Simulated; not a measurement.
# C₃H₅FSi: reading failed and doubtful runs

Aim: try 3 inputs for C₃H₅FSi as typed, read how each ends, and find what has to change.

Method: the settings change from run to run; program: unnamed code, Gaussian basis.

**1. The relaxed structure**

The structure was relaxed beforehand with PBE0-D4 in a triple-zeta def2 set.

SMILES `FCC#C[SiH3]`, 10 atoms, charge 0, spin multiplicity 1.

Atoms are counted from 1 here; the program's logs count them from 0.

Bond lengths: F1–C2 1.380 Å, C2–C3 1.451 Å, C2–H6 1.095 Å, C2–H7 1.095 Å, C3–C4 1.208 Å, C4–Si5 1.822 Å, Si5–H8 1.483 Å, Si5–H9 1.483 Å, Si5–H10 1.484 Å. Angles: F1–C2–C3 111.4°, F1–C2–H6 108.1°, F1–C2–H7 108.1°, C3–C2–H6 110.2°, C3–C2–H7 110.2°, H6–C2–H7 108.7°, C2–C3–C4 179.0°, C3–C4–Si5 179.6°, C4–Si5–H8 109.5°, C4–Si5–H9 109.5°, C4–Si5–H10 108.8°, H8–Si5–H9 109.7°, H8–Si5–H10 109.6°, H9–Si5–H10 109.6°.

**2. Input 1**

in.yaml

```yaml
crystal:
  periodic: [false, false, false]
  atoms:
    - {symbol: F, position_ang: [-2.399580, -0.589130, -1.749917]}
    - {symbol: C, position_ang: [-0.968056, -0.129501, -2.042732]}
    - {symbol: C, position_ang: [-0.404100, -0.203738, -0.811615]}
    - {symbol: C, position_ang: [0.214280, 0.082525, 0.546302]}
    - {symbol: Si, position_ang: [1.254641, 0.042967, 2.148072]}
    - {symbol: H, position_ang: [-1.057308, 0.990418, -2.328930]}
    - {symbol: H, position_ang: [-0.610842, -0.772035, -2.638702]}
    - {symbol: H, position_ang: [0.430332, 1.069734, 2.768383]}
    - {symbol: H, position_ang: [1.270524, -1.266487, 2.595175]}
    - {symbol: H, position_ang: [2.528128, 0.533323, 1.735200]}
basis:
  gaussian: {orbitals: "6-31++G**", final_grid: {core_spheres: 5, valence_spheres: 4, degree: 11}}
hamiltonian: {xc: {name: HF}}
correlation: {method: mp2, frozen_orbitals: {F: 0}}
accuracy: high
scf: {lower_state_search: light}
```

The run is started by

```bash
$ dft run in.yaml --threads 4 --pin off --events-out ev --progress --plain --max-ram 10444MiB
```

Standard output:

```text
Functional definition: HF
  name "HF"
  cite "Fock, Z. Phys. 61, 126 (1930) doi:10.1007/BF01340294"
  parent pbe
  exchange = exact_x
  correlation = 0
Error: "frozen_orbitals" has no count for C
```

It took 0.05 s on 4 threads of Intel Xeon Platinum 8559C, shared host.

What is wrong: Refused before any calculation. Frozen orbitals are typed for one element alone, and the program wants a count for each. Its coordinates are also moved off the relaxed structure (shortest distance 0.95 Å, against 1.09 Å), and have to be restored too. Cure: leave frozen_orbitals out, or give every element a count that its core really has.

**3. Input 2**

in.yaml

```yaml
crystal:
  periodic: [false, false, false]
  atoms:
    - {symbol: F, position_ang: [-2.355020, -0.525420, -1.793813]}
    - {symbol: C, position_ang: [-1.073998, -0.034978, -1.942306]}
    - {symbol: C, position_ang: [-0.364904, -0.013765, -0.676952]}
    - {symbol: C, position_ang: [0.241987, 0.011624, 0.367227]}
    - {symbol: Si, position_ang: [1.146233, 0.044030, 1.948547]}
    - {symbol: H, position_ang: [-1.142756, 0.976838, -2.354590]}
    - {symbol: H, position_ang: [-0.547239, -0.671298, -2.660705]}
    - {symbol: H, position_ang: [0.462085, 0.960640, 2.892736]}
    - {symbol: H, position_ang: [1.188776, -1.323013, 2.522155]}
    - {symbol: H, position_ang: [2.527936, 0.524240, 1.700598]}
basis:
  gaussian: {orbitals: cc-pVDZ}
magnetization: {spin_polarized: true, initial_magnetization: 6}
hamiltonian: {xc: {name: RPBE}}
output: {forces: true}
```

Same command.

Standard output:

```text
Functional definition: RPBE
  name "RPBE"
  cite "Hammer, Hansen & Nørskov, Phys. Rev. B 59, 7413 (1999) doi:10.1103/PhysRevB.59.7413"
  cite "Perdew, Burke & Ernzerhof, Phys. Rev. Lett. 77, 3865 (1996) doi:10.1103/PhysRevLett.77.3865"
  parameter kappa = 0.804
  parameter beta = 0.06672455060314922
  exchange = rpbe_x(kappa = kappa, mu = beta*pi^2/3)
  correlation = pbe_c(beta = beta)
1204 factors; their error is unknown
mean field evaluation 1: about -13723.4936 eV, gradient 7.9e1 eV
mean field evaluation 2: about -13451.4669 eV, gradient 1.9e2 eV
mean field evaluation 4: about -13714.4200 eV, gradient 7.5e1 eV
mean field evaluation 8: about -13751.2632 eV, gradient 4.4e1 eV
mean field evaluation 16: about -13765.7589 eV, gradient 2.8e-1 eV
mean field evaluation 32: about -13765.7780 eV, gradient 6.8e-5 eV
mean field evaluation 64: about -13765.7662 eV, gradient 2.4e-1 eV
mean field evaluation 96: about -13765.5949 eV, gradient 2.4e0 eV
mean field evaluation 128: about -13764.0857 eV, gradient 4.7e0 eV
mean field evaluation 160: about -13763.4132 eV, gradient 9.7e0 eV
mean field evaluation 192: about -13765.2087 eV, gradient 4.9e0 eV
mean field evaluation 224: about -13765.7187 eV, gradient 7.3e-1 eV
mean field -13765.85638025 eV, -505.8858911417 hartree, gradient 2.0e-6 eV, S^2 12.013478; 20 other end points of the search recorded, 0 dependent functions left out
the calculation of the forces begins
reference -13765.85642063 eV, -505.8858926255 hartree; 26, 20 occupied and 73, 79 virtual orbitals, 1204 factors
Total energy: -13765.85642063 eV, -505.8858926255 hartree
Atom 0 at    -2.355020    -0.525420    -1.793813 Å, force    -2.069836    -0.714379    -0.128562 eV/Å
Atom 1 at    -1.073998    -0.034978    -1.942306 Å, force     2.157777     0.215105     2.547428 eV/Å
Atom 2 at    -0.364904    -0.013765    -0.676952 Å, force   -11.802922    -0.441931   -20.111328 eV/Å
Atom 3 at     0.241987     0.011624     0.367227 Å, force    11.435262     0.277386    18.920738 eV/Å
Atom 4 at     1.146233     0.044030     1.948547 Å, force     1.001809    -0.722442    -1.391444 eV/Å
Atom 5 at    -1.142756     0.976838    -2.354590 Å, force    -0.209824     1.021132    -0.794383 eV/Å
Atom 6 at    -0.547239    -0.671298    -2.660705 Å, force     0.379149    -0.525101    -1.054072 eV/Å
Atom 7 at     0.462085     0.960640     2.892736 Å, force    -1.196509     1.502775     1.868577 eV/Å
Atom 8 at     1.188776    -1.323013     2.522155 Å, force    -0.837831    -1.741575     0.807238 eV/Å
Atom 9 at     2.527936     0.524240     1.700598 Å, force     1.142926     1.129030    -0.664192 eV/Å
Dipole moment:    -0.206251     0.121720    -0.559602 e Å
```

Run time: 9.5 s. Hardware: 4 threads of Intel Xeon Platinum 8559C, shared host.

**Diagnosis.** It ended without an error, which proves nothing about the input. The spin is set far too high for this molecule. It asks for 6 unpaired electrons; the ground state has 0. Its energy belongs to an excited spin state, not the ground state. Fix: set initial_magnetization back to that of the ground state.

**4. Input 3**

in.yaml

```yaml
crystal:
  periodic: [false, false, false]
  atoms:
    - {symbol: F, position_ang: [-5.181045, -1.155924, -3.946388]}
    - {symbol: C, position_ang: [-2.362795, -0.076951, -4.273074]}
    - {symbol: C, position_ang: [-0.802788, -0.030282, -1.489294]}
    - {symbol: C, position_ang: [0.532370, 0.025574, 0.807899]}
    - {symbol: Si, position_ang: [2.521712, 0.096865, 4.286802]}
    - {symbol: H, position_ang: [-2.514062, 2.149044, -5.180097]}
    - {symbol: H, position_ang: [-1.203927, -1.476855, -5.853550]}
    - {symbol: H, position_ang: [1.016587, 2.113409, 6.364020]}
    - {symbol: H, position_ang: [2.615308, -2.910629, 5.548741]}
    - {symbol: H, position_ang: [5.561460, 1.153327, 3.741317]}
basis:
  gaussian: {orbitals: cc-pVTZ-DK, fitting: {mean_field: cc-pVTZ-jkfit}, nuclear_model: gaussian}
magnetization: {spin_polarized: true, initial_magnetization: 0}
hamiltonian: {xc: {name: BHLYP}, dispersion: d3bjatm}
accuracy: high
scf: {lower_state_search: light}
output: {forces: true}
```

Same command.

Standard output:

```text
Functional definition: BHLYP
  name "BHLYP"
  cite "Becke, J. Chem. Phys. 98, 1372 (1993) doi:10.1063/1.464304"
  cite "Becke, Phys. Rev. A 38, 3098 (1988) doi:10.1103/PhysRevA.38.3098"
  cite "Lee, Yang & Parr, Phys. Rev. B 37, 785 (1988) doi:10.1103/PhysRevB.37.785"
  parameter a = 0.5
  exchange = (1 - a)*b88_x + a*exact_x
  correlation = lyp_c
587 factors; integrals over basis functions are off by at most 8.5e-1 eV
mean field evaluation 1: about -13727.5188 eV, gradient 4.6e1 eV
mean field evaluation 2: about -13128.5023 eV, gradient 2.0e2 eV
mean field evaluation 4: about -13345.6997 eV, gradient 1.6e2 eV
mean field evaluation 8: about -13754.6309 eV, gradient 5.6e0 eV
mean field evaluation 16: about -13766.6701 eV, gradient 8.3e-1 eV
mean field evaluation 32: about -13766.7411 eV, gradient 3.2e-4 eV
mean field evaluation 64: about -13751.7062 eV, gradient 1.6e1 eV
mean field evaluation 96: about -13766.9433 eV, gradient 2.0e-1 eV
Error: SIGTERM received: run cancelled behind 107 evaluations of the mean field
```

Wall time 91 s (4 threads of Intel Xeon Platinum 8559C, shared host).

Diagnosis: The run hit its time limit. The geometry is stretched to more than twice its size. The shortest distance is 2.41 Å (C2–H7), against 1.09 Å in the relaxed molecule. Fix: use the relaxed coordinates.

**5. How the tries ended**

```tsv
input	level	ended	cause	time
1	MP2/6-31++G**	refused	frozen orbitals are typed for one element alone, and the program wants a count for each	0.05 s
2	RPBE/cc-pVDZ	converged	the spin is set far too high for this molecule	9.5 s
3	BHLYP/cc-pVTZ-DK	timeout	the geometry is stretched to more than twice its size	91 s
```

In words: 1 refused, 1 converged, 1 timeout. A refusal costs next to no computing time. The dangerous case is the input that converges on a wrong geometry, charge, spin, basis or grid: often only a look at the input shows it.
